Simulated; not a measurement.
# H: energies, forces and stress near the listed structure, part 2 of 2

Aim: see how energy, forces, stress and gap of H answer to random distortions, further strains and shifts, distortions that keep the symmetry, other functionals. Nothing is relaxed unless a step says so.

DFT PBE, scalar-relativistic, plane waves, PAW.

### 7 Changing settings: dr2_threshold 1.0e-06

Contents of input.yaml:

```yaml
crystal:
  lattice:
    - [2.6702580529, -2.594704396, 0.0]
    - [2.6702580529, 2.594704396, 0.0]
    - [0.0, 0.0, 4.1390429819]
  atoms:
    - { symbol: H, position: [0.907980151, 0.092019849, 0.0906084147] }
    - { symbol: H, position: [0.407980151, 0.592019849, 0.4093915853] }
    - { symbol: H, position: [0.592019849, 0.407980151, 0.5906084147] }
    - { symbol: H, position: [0.092019849, 0.907980151, 0.9093915853] }
basis:
  ecutwfc: 420
kpoints:
  mp_grid: { grid: [6, 6, 6] }
hamiltonian:
  xc: pbe
scf:
  occupations: { method: gaussian, width: 0.02 }
  convergence: { dr2_threshold: 1.0e-06 }
output:
  forces: true
  eigenvalues: true
  stress: true
```

Run with:

```bash
dft run input.yaml --threads 1 --pin off --max-ram 1331MiB --backend cpu --events-out ev --progress --plain --runs-dir out
```

The program printed:

```text
Warning: scf.convergence.dr2_threshold = 1e-6 eV is looser than this run's default, which is 1e-7 eV or tighter. The error in the forces grows as the threshold's square root, so leave the key out unless less accurate forces are enough
Warning: output.stress: scf.convergence.dr2_threshold = 1e-6 eV is looser than the 4e-10 eV advised for a printed stress (1e-10 eV for each atom of the cell: 4). What an SCF threshold leaves in a stress goes as its square root, and in the free energy as the threshold itself, and one threshold admits the most on a small cell: of the crystals measured, under no hybrid functional and no lock of the moments, on runs that ended without the residual-converged pass, on stresses that held no estimate of that error, the worst erred by over 100 MPa in a component at 1e-7 eV an atom and by under 5 at 1e-10. Set scf.convergence.dr2_threshold to 4e-10 eV or tighter. The threshold is an SCF's pass mark: one that does not reach it within its budget of iterations ends unconverged, or closes short of it on a stop that the run arms, and scf.convergence.dr2_threshold's page says what that costs each kind of run
Warning: RAYON_NUM_THREADS=1 ignored (pool sized by the plan → 1); use --threads N
Engine: dft, x86_64-unknown-linux-gnu
Pseudopotentials: kind: paw
Pseudopotential: H, paw, valence charge 1, recommended cutoff 420 eV (normal), H.paw
Functional definition: PBE
  parameter kappa = 0.804
  parameter beta = 0.06672455060314922
  exchange = pbe_x(kappa = kappa, mu = beta*pi^2/3)
  correlation = pbe_c(beta = beta)
Crystal: 4 atoms, lattice volume = 57.355 Å³
Basis set: ecut = 420 eV, 1125 PW (Γ), exchange–correlation on 50×50×60 points (8 copies of the dense FFT grid, shifted against one another)
Bands: 6, of which v1, the nominal top of the filled ones, is band 2 counted from 1 (1 counted from 0)
Symmetry: 8 space group operations
Space group: Cmce (ITA 64), of the structure as read, at distance tolerance 3.9e-5 Å
k-points: 52 of 216
Non-local potential: H, projectors of the file, l = 0: 2, l = 1: 1
PAW form: soft (Blöchl's): semilocal exchange-correlation on the pseudo side does not see the compensation charge
PAW one-centre angular grid: H, 110 points (default); XC on 64 Gauss nodes
Initial density: superposition of atomic densities (neutral atoms: chi_scale 0, normalization atom), corrected by the library's trained network
Initial wavefunctions: pseudopotential atomic-orbital guess
Functional: x = pbe(κ = 0.804, μ = 0.2195149727645171), c = pbe(β = 0.06672455060314922)
SCF iter   1: F=—  HF=-60.271138 eV  |F-HF|=—  |Δ(HF+E_count)|=         —  Δρ=2.67e-3  dr2=2.62e-3  ethr=1.77e-3  ⟨swp⟩=4.3  Hψ=2457  notcnv=0
preconditioner: auto → none  [insulator: Δε(μ)=4.294 eV  Ē_g=9.576 eV  σ=0.020 eV  W_gap=1.00  n_scr=6 (ndim 8)  ℏωp=9.8 eV  f_vac=0.000  D(μ)=0.00/eV (n_scr^D=0)  ε∞_Penn≈2.0]
SCF iter   2: F=—  HF=-60.272729 eV  |F-HF|=—  |Δ(HF+E_count)|=   1.59e-3  Δρ=1.39e-3  dr2=7.37e-4  ethr=6.56e-5  ⟨swp⟩=2.0  Hψ=936  notcnv=0
SCF iter   3: F=—  HF=-60.273667 eV  |F-HF|=—  |Δ(HF+E_count)|=   9.38e-4  Δρ=1.13e-4  dr2=7.64e-6  ethr=1.84e-5  ⟨swp⟩=2.6  Hψ=626  notcnv=0
SCF iter   4: F=—  HF=-60.273666 eV  |F-HF|=—  |Δ(HF+E_count)|=   1.25e-6  Δρ=4.39e-5  dr2=1.12e-6  ethr=1.91e-7  ⟨swp⟩=1.0  Hψ=312  notcnv=0
iter 5 did not close the SCF: its close was put off for the readings that it lacked (scf_convergence_deferred on its scf_iter line)
SCF iter   5: F=-60.273666 eV  HF=-60.273666 eV  |F-HF|=2.93e-9  |Δ(HF+E_count)|=   3.93e-7  Δρ=6.87e-6  dr2=2.56e-8  ethr=2.79e-8  ⟨swp⟩=2.0  Hψ=416  notcnv=0
SCF iter   6: F=-60.273666 eV  HF=-60.273666 eV  |F-HF|=8.88e-11  |Δ(HF+E_count)|=   6.17e-9  Δρ=5.18e-7  dr2=1.57e-10  ethr=6.39e-10  ⟨swp⟩=1.3  Hψ=895  notcnv=0
SCF 1 converged in 6 iterations: F = -60.273666 eV  dr2 = 1.57e-10
SCF converged after 6 iterations
Free energy (F): -60.273666 eV
Harris-Foulkes:  -60.273666 eV  (|F-HF|=8.88e-11)
Internal energy: -60.273666 eV  (E = F + TS)
E sigma→0 (E₀):  -60.273666 eV
Fermi energy:    -3.869582 eV
--- Per-component energies (eV) ---
  E_band       = -28.953008
  E_kinetic    = 41.661702
  E_local      = -59.690821  (includes V_loc(G=0)·N_el)
  E_nonlocal   = 4.660995
  E_hartree    = 12.604719
  E_xc         = -30.369682
  E_vxc        = -39.020370  (∫ρ·V_xc dr)
  E_paw        = -1.433963  (= ΣΔE_a)
  E_vpaw       = -1.770275  (= ΣTr[D̂ρ^β])
  E_aug_tail   = -0.003642  (compensation charges beyond the density's cutoff)
  E_ewald      = -27.702974
  E_smearing   = -0.000000  (= −TS)
  E_closure    = -0.000000  (closes the sum)
  Σ components = -60.273666   (vs F -60.273666, Δ=0.00e0)
--- Forces (eV/Å), atoms counted from 1 ---
  atom   1  H      0.00000000    -3.58195868    -2.81033900
  atom   2  H      0.00000000    -3.58195868     2.81033900
  atom   3  H      0.00000000     3.58195868    -2.81033900
  atom   4  H     -0.00000000     3.58195868     2.81033900
  max |Σ_I F_I| component: 4.44e-16 eV/Å
--- Stress (GPa, compression-positive) ---
        0.183931       0.000000       0.000000
        0.000000     -19.427092       0.000000
        0.000000       0.000000     -11.807060
  P = ⅓ Tr σ = -10.3501 GPa (-103.501 kbar)
--- Band table (eV; the first three rows and the last of 52) ---
  k-point 0: bands = ["-8.9770", "-6.0131", "0.5306", "0.6070", "6.3924", "6.5368"]
  k-point 1: bands = ["-8.8120", "-6.2427", "0.4559", "0.5623", "5.9276", "6.6231"]
  k-point 2: bands = ["-8.3393", "-6.8562", "0.3367", "0.5728", "5.3273", "6.0016"]
  k-point 51: bands = ["-6.7365", "-6.7365", "-0.4579", "-0.4579", "3.8152", "3.8152"]
```

Wall time 1.9 s (1 thread of an x86-64 CPU, shared host); peak memory 0.29 GiB.

| run | ending | energy change | pressure (GPa) | gap (eV) | force (eV/Å) | cycles | time |
| --- | --- | --- | --- | --- | --- | --- | --- |
| step 6 | converged | 0 | -10.4 | 4.29 | 4.55 | 6 | 2.6 s |
| variant | converged | 0.0 meV/atom | -10.4 | 4.29 | 4.55 | 6 | 1.9 s |

Energy and cycle count are those of the reference, so the change (convergence setting) left the result and the number of cycles as they were.

### 8 Functional and cell changed: r2SCAN

The change: strain xx, yy, zz, yz, xz, xy = +1.5, +1.5, +1.5, +0.0, +0.0, +0.0 %.

Contents of input.yaml:

```yaml
crystal:
  lattice:
    - [2.6619940866, -2.6045869795, 0.0]
    - [2.6619940866, 2.6045869795, 0.0]
    - [0.0, 0.0, 4.2026198882]
  atoms:
    - { symbol: H, position: [0.95329563, 0.04670437, 0.06850889] }
    - { symbol: H, position: [0.45329563, 0.54670437, 0.43149111] }
    - { symbol: H, position: [0.54670437, 0.45329563, 0.56850889] }
    - { symbol: H, position: [0.04670437, 0.95329563, 0.93149111] }
basis:
  ecutwfc: 500
kpoints:
  mp_grid: { grid: [6, 6, 6] }
hamiltonian:
  xc: r2scan
scf:
  occupations: { method: gaussian, width: 0.02 }
output:
  forces: true
  stress: true
  eigenvalues: true
```

Run with:

```bash
dft run input.yaml --threads 1 --pin off --max-ram 1331MiB --backend cpu --events-out ev --progress --plain --runs-dir out
```

The program printed, shortened:

```text
Warning: RAYON_NUM_THREADS=1 ignored (pool sized by the plan → 1); use --threads N
[...]
Pseudopotentials: kind: paw
Pseudopotential: H, paw, valence charge 1, recommended cutoff 500 eV (meta_gga), H.paw
Functional definition: r2SCAN
[...]
Crystal: 4 atoms, lattice volume = 58.277 Å³
Basis set: ecut = 500 eV, 1491 PW (Γ), exchange–correlation on 120×120×128 points (64 copies of the dense FFT grid, shifted against one another)
Bands: 6, of which v1, the nominal top of the filled ones, is band 2 counted from 1 (1 counted from 0)
Symmetry: 8 space group operations
Space group: Cmce (ITA 64), of the structure as read, at distance tolerance 3.9e-5 Å
k-points: 52 of 216
[...]
SCF iter   1: F=—  HF=-63.877697 eV  |F-HF|=—  |Δ(HF+E_count)|=         —  Δρ=1.02e-3  dr2=2.85e-4  dr2_τ=2.33e-2  ethr=1.77e-3  ⟨swp⟩=4.1  Hψ=2546  notcnv=0
[...]
SCF iter   6: F=-63.771157 eV  HF=-63.771157 eV  |F-HF|=5.01e-9  |Δ(HF+E_count)|=   8.37e-9  Δρ=9.98e-7  dr2=2.23e-10  dr2_τ=5.49e-11  ethr=3.04e-11  ⟨swp⟩=1.0  Hψ=884  notcnv=0
[...]
SCF converged after 6 iterations
Free energy (F): -63.771157 eV
[...]
E sigma→0 (E₀):  -63.771157 eV
Fermi energy:    -3.888317 eV
[...]
--- Forces (eV/Å), atoms counted from 1 ---
  atom   1  H      0.00000000    -0.26637714    -0.31448432
  atom   2  H      0.00000000    -0.26637714     0.31448432
  atom   3  H      0.00000000     0.26637714    -0.31448432
  atom   4  H      0.00000000     0.26637714     0.31448432
[...]
--- Stress (GPa, compression-positive) ---
        0.019441       0.000000       0.000000
        0.000000      -0.698180       0.000000
        0.000000       0.000000      -0.933536
  P = ⅓ Tr σ = -0.5374 GPa (-5.374 kbar)
--- Band table (eV; the first three rows and the last of 52) ---
  k-point 0: bands = ["-10.5789", "-8.9117", "3.1886", "4.6793", "4.8898", "7.2264"]
[...]
```

Wall time 4.5 s (1 thread of an x86-64 CPU, shared host); peak memory 0.32 GiB.

### 9 Changed: preconditioner resta

input.yaml, as its differences from that of step 8:

```diff
@@ -18,5 +18,6 @@
   occupations: { method: gaussian, width: 0.02 }
+  mixing: { preconditioner: resta }
 output:
   forces: true
+  eigenvalues: true
   stress: true
-  eigenvalues: true
```

Run with:

```bash
dft run input.yaml --threads 1 --pin off --max-ram 1331MiB --backend cpu --events-out ev --progress --plain --runs-dir out
```

The program printed, shortened:

```text
Warning: RAYON_NUM_THREADS=1 ignored (pool sized by the plan → 1); use --threads N
[...]
Pseudopotentials: kind: paw
Pseudopotential: H, paw, valence charge 1, recommended cutoff 500 eV (meta_gga), H.paw
Functional definition: r2SCAN
[...]
Crystal: 4 atoms, lattice volume = 58.277 Å³
Basis set: ecut = 500 eV, 1491 PW (Γ), exchange–correlation on 120×120×128 points (64 copies of the dense FFT grid, shifted against one another)
Bands: 6, of which v1, the nominal top of the filled ones, is band 2 counted from 1 (1 counted from 0)
Symmetry: 8 space group operations
Space group: Cmce (ITA 64), of the structure as read, at distance tolerance 3.9e-5 Å
k-points: 52 of 216
[...]
SCF iter   1: F=—  HF=-63.877697 eV  |F-HF|=—  |Δ(HF+E_count)|=         —  Δρ=1.02e-3  dr2=2.85e-4  dr2_τ=2.33e-2  ethr=1.77e-3  ⟨swp⟩=4.1  Hψ=2546  notcnv=0
[...]
SCF iter   6: F=-63.771157 eV  HF=-63.771157 eV  |F-HF|=7.94e-9  |Δ(HF+E_count)|=   1.03e-8  Δρ=1.31e-6  dr2=4.15e-10  dr2_τ=7.00e-11  ethr=5.39e-11  ⟨swp⟩=1.0  Hψ=884  notcnv=0
[...]
SCF converged after 6 iterations
Free energy (F): -63.771157 eV
[...]
E sigma→0 (E₀):  -63.771157 eV
Fermi energy:    -3.888299 eV
[...]
--- Forces (eV/Å), atoms counted from 1 ---
  atom   1  H      0.00000000    -0.26637410    -0.31448091
  atom   2  H      0.00000000    -0.26637410     0.31448091
  atom   3  H      0.00000000     0.26637410    -0.31448091
  atom   4  H      0.00000000     0.26637410     0.31448091
[...]
--- Stress (GPa, compression-positive) ---
        0.019478       0.000000       0.000000
        0.000000      -0.698143       0.000000
        0.000000       0.000000      -0.933485
  P = ⅓ Tr σ = -0.5374 GPa (-5.374 kbar)
--- Band table (eV; the first three rows and the last of 52) ---
  k-point 0: bands = ["-10.5789", "-8.9117", "3.1886", "4.6793", "4.8899", "7.2264"]
[...]
```

It took 4.8 s on 1 thread of an x86-64 CPU, shared host; peak memory 0.32 GiB.

| run | ending | energy change | pressure (GPa) | gap (eV) | force (eV/Å) | cycles | time |
| --- | --- | --- | --- | --- | --- | --- | --- |
| step 8 | converged | 0 | -0.5 | 10.05 | 0.41 | 6 | 4.5 s |
| variant | converged | 0.0 meV/atom | -0.5 | 10.05 | 0.41 | 6 | 4.8 s |

Energy and cycle count are those of the reference, so the change (mixing) left the result and the number of cycles as they were.

### 10 A distortion of lower symmetry

Against the listed cell: strain xx, yy, zz, yz, xz, xy = -1.2, +6.7, -3.4, +0.0, -2.5, +0.0 %; atoms moved by 0.25 Å root mean square, at most 0.30 Å.

Contents of input.yaml:

```yaml
crystal:
  lattice:
    - [2.5926030041, -2.7397345181, -0.0660592611]
    - [2.5926030041, 2.7397345181, -0.0660592611]
    - [-0.1042909772, 0.0, 4.0027771697]
  atoms:
    - { symbol: H, position: [0.9650559885, 0.044027907, 0.1117933491] }
    - { symbol: H, position: [0.455972093, 0.5349440115, 0.3882066509] }
    - { symbol: H, position: [0.5889541667, 0.5099822481, 0.6044625185] }
    - { symbol: H, position: [-0.0099822481, 0.9110458333, 0.8955374815] }
basis:
  ecutwfc: 420
kpoints:
  mp_grid: { grid: [6, 6, 6] }
hamiltonian:
  xc: pbe
scf:
  occupations: { method: gaussian, width: 0.02 }
output:
  forces: true
  stress: true
  eigenvalues: true
```

Run with:

```bash
dft run input.yaml --threads 1 --pin off --max-ram 1331MiB --backend cpu --events-out ev --progress --plain --runs-dir out
```

The program printed, shortened:

```text
Warning: RAYON_NUM_THREADS=1 ignored (pool sized by the plan → 1); use --threads N
[...]
Pseudopotentials: kind: paw
Pseudopotential: H, paw, valence charge 1, recommended cutoff 420 eV (normal), H.paw
Functional definition: PBE
[...]
Crystal: 4 atoms, lattice volume = 56.826 Å³
Basis set: ecut = 420 eV, 1113 PW (Γ), exchange–correlation on 54×54×54 points (8 copies of the dense FFT grid, shifted against one another)
Bands: 6, of which v1, the nominal top of the filled ones, is band 2 counted from 1 (1 counted from 0)
Symmetry: 2 space group operations
Space group: C2 (ITA 5), of the structure as read, at distance tolerance 3.8e-5 Å
k-points: 68 of 216 (time reversal used)
[...]
SCF iter   1: F=—  HF=-62.224157 eV  |F-HF|=—  |Δ(HF+E_count)|=         —  Δρ=1.48e-3  dr2=8.60e-4  ethr=1.77e-3  ⟨swp⟩=4.8  Hψ=3287  notcnv=0
[...]
SCF iter   6: F=-62.224500 eV  HF=-62.224500 eV  |F-HF|=1.47e-9  |Δ(HF+E_count)|=   5.22e-9  Δρ=2.71e-6  dr2=3.64e-9  ethr=2.26e-10  ⟨swp⟩=1.9  Hψ=1256  notcnv=0
[...]
SCF converged after 6 iterations
Free energy (F): -62.224500 eV
[...]
E sigma→0 (E₀):  -62.224500 eV
Fermi energy:    -3.800184 eV
[...]
--- Forces (eV/Å), atoms counted from 1 ---
  atom   1  H     -1.07168724    -1.80387134    -3.58007889
  atom   2  H      1.07168724    -1.80387134     3.58007889
  atom   3  H     -1.09875314     1.80386941    -3.57925411
  atom   4  H      1.09875314     1.80386941     3.57925411
[...]
--- Stress (GPa, compression-positive) ---
       -1.289839       0.000000      -5.214099
        0.000000      -4.364178       0.000000
       -5.214099       0.000000     -17.080468
  P = ⅓ Tr σ = -7.5782 GPa (-75.782 kbar)
--- Band table (eV; the first three rows and the last of 68) ---
  k-point 0: bands = ["-9.4219", "-6.9180", "1.1310", "3.6694", "5.0968", "6.4516"]
[...]
```

Run time: 3.6 s. Hardware: 1 thread of an x86-64 CPU, shared host; peak memory 0.32 GiB.

### 11 A run with other settings

input.yaml, as its differences from that of step 10:

```diff
@@ -18,5 +18,7 @@
   occupations: { method: gaussian, width: 0.02 }
+  convergence: { dr2_threshold: 0.0001 }
+  eigensolver: { kind: davidson }
 output:
   forces: true
+  eigenvalues: true
   stress: true
-  eigenvalues: true
```

Run with:

```bash
dft run input.yaml --threads 1 --pin off --max-ram 1331MiB --backend cpu --events-out ev --progress --plain --runs-dir out
```

The program printed, shortened:

```text
Warning: scf.convergence.dr2_threshold = 1e-4 eV is looser than this run's default, which is 1e-7 eV or tighter. The error in the forces grows as the threshold's square root, so leave the key out unless less accurate forces are enough
Warning: output.stress: scf.convergence.dr2_threshold = 1e-4 eV is looser than the 4e-10 eV advised for a printed stress (1e-10 eV for each atom of the cell: 4). What an SCF threshold leaves in a stress goes as its square root, and in the free energy as the threshold itself, and one [...]
Warning: RAYON_NUM_THREADS=1 ignored (pool sized by the plan → 1); use --threads N
[...]
Pseudopotentials: kind: paw
Pseudopotential: H, paw, valence charge 1, recommended cutoff 420 eV (normal), H.paw
Functional definition: PBE
[...]
Crystal: 4 atoms, lattice volume = 56.826 Å³
Basis set: ecut = 420 eV, 1113 PW (Γ), exchange–correlation on 54×54×54 points (8 copies of the dense FFT grid, shifted against one another)
Bands: 6, of which v1, the nominal top of the filled ones, is band 2 counted from 1 (1 counted from 0)
Symmetry: 2 space group operations
Space group: C2 (ITA 5), of the structure as read, at distance tolerance 3.8e-5 Å
k-points: 68 of 216 (time reversal used)
[...]
SCF iter   1: F=—  HF=-62.223028 eV  |F-HF|=—  |Δ(HF+E_count)|=         —  Δρ=1.51e-3  dr2=9.14e-4  ethr=1.77e-3  ⟨swp⟩=7.8  Hψ=2250  notcnv=0
[...]
SCF iter   6: F=-62.224500 eV  HF=-62.224500 eV  |F-HF|=1.12e-11  |Δ(HF+E_count)|=  3.96e-10  Δρ=3.02e-7  dr2=2.45e-11  ethr=3.57e-11  ⟨swp⟩=2.2  Hψ=488  notcnv=0
[...]
SCF converged after 6 iterations
Free energy (F): -62.224500 eV
[...]
E sigma→0 (E₀):  -62.224500 eV
Fermi energy:    -3.800129 eV
[...]
--- Forces (eV/Å), atoms counted from 1 ---
  atom   1  H     -1.07167321    -1.80385164    -3.58003770
  atom   2  H      1.07167321    -1.80385164     3.58003770
  atom   3  H     -1.09874905     1.80385753    -3.57923242
  atom   4  H      1.09874905     1.80385753     3.57923242
[...]
--- Stress (GPa, compression-positive) ---
       -1.289844       0.000000      -5.214055
        0.000000      -4.364159       0.000000
       -5.214055       0.000000     -17.080331
  P = ⅓ Tr σ = -7.5781 GPa (-75.781 kbar)
--- Band table (eV; the first three rows and the last of 68) ---
  k-point 0: bands = ["-9.4219", "-6.9179", "1.1311", "3.6694", "5.0968"]
[...]
```

Wall time 4.5 s (1 thread of an x86-64 CPU, shared host); peak memory 0.29 GiB.

### 12 Can this result be trusted?

This run ends as converged, with warnings (force scf threshold loose, stress scf threshold loose). Its log warns: «scf.convergence.dr2_threshold = 1e-4 eV is looser than this run's default, which is 1e-7 eV or tighter. The error in the forces grows as the threshold's square root ...»

The threshold asked is loose, but the program put off the close and ended at dr2 = 2.4e-11, so little accuracy was lost here.

To undo it: delete scf.convergence.dr2_threshold (the default then holds).

| run | ending | energy change | pressure (GPa) | gap (eV) | force (eV/Å) | cycles | time |
| --- | --- | --- | --- | --- | --- | --- | --- |
| step 10 | converged | 0 | -7.6 | 6.24 | 4.16 | 6 | 3.6 s |
| altered | converged | 0.0 meV/atom | -7.6 | 6.24 | 4.16 | 6 | 4.5 s |

Energy and cycle count are those of the reference, so the change (convergence setting and solver) left the result and the number of cycles as they were.

### 13 All points side by side

This closing draws on all 2 parts.

```
step                                  case  energy (meV/atom)  pressure (GPa)  largest force (eV/Å)  gap on the mesh (eV)
   2    a random distortion, cell strained               +0.0            -5.0                  4.51                  4.73
   3        a distortion of lower symmetry             +174.6            -3.2                  4.18                  4.01
   6  a distortion that keeps the symmetry             +282.9           -10.4                  4.55                  4.29
   8   functional and cell changed: r2SCAN                n/a            -0.5                  0.41                 10.05
  10        a distortion of lower symmetry             -204.9            -7.6                  4.16                  6.24
```

Energies are counted from step 2, with the smearing taken to zero. Other atoms or functionals have another zero of energy (n/a). 

What this shows: Among the distorted cells of the listed formula and level the largest force, 4.55 eV/Å, comes in step 6, shared by 4 atoms. Among the distorted cells of the listed formula and level the gap runs from 4.01 eV to 6.24 eV.

The gaps are Kohn-Sham values of a semilocal functional, not quasiparticle or optical gaps. Such gaps usually fall short of the measured ones.
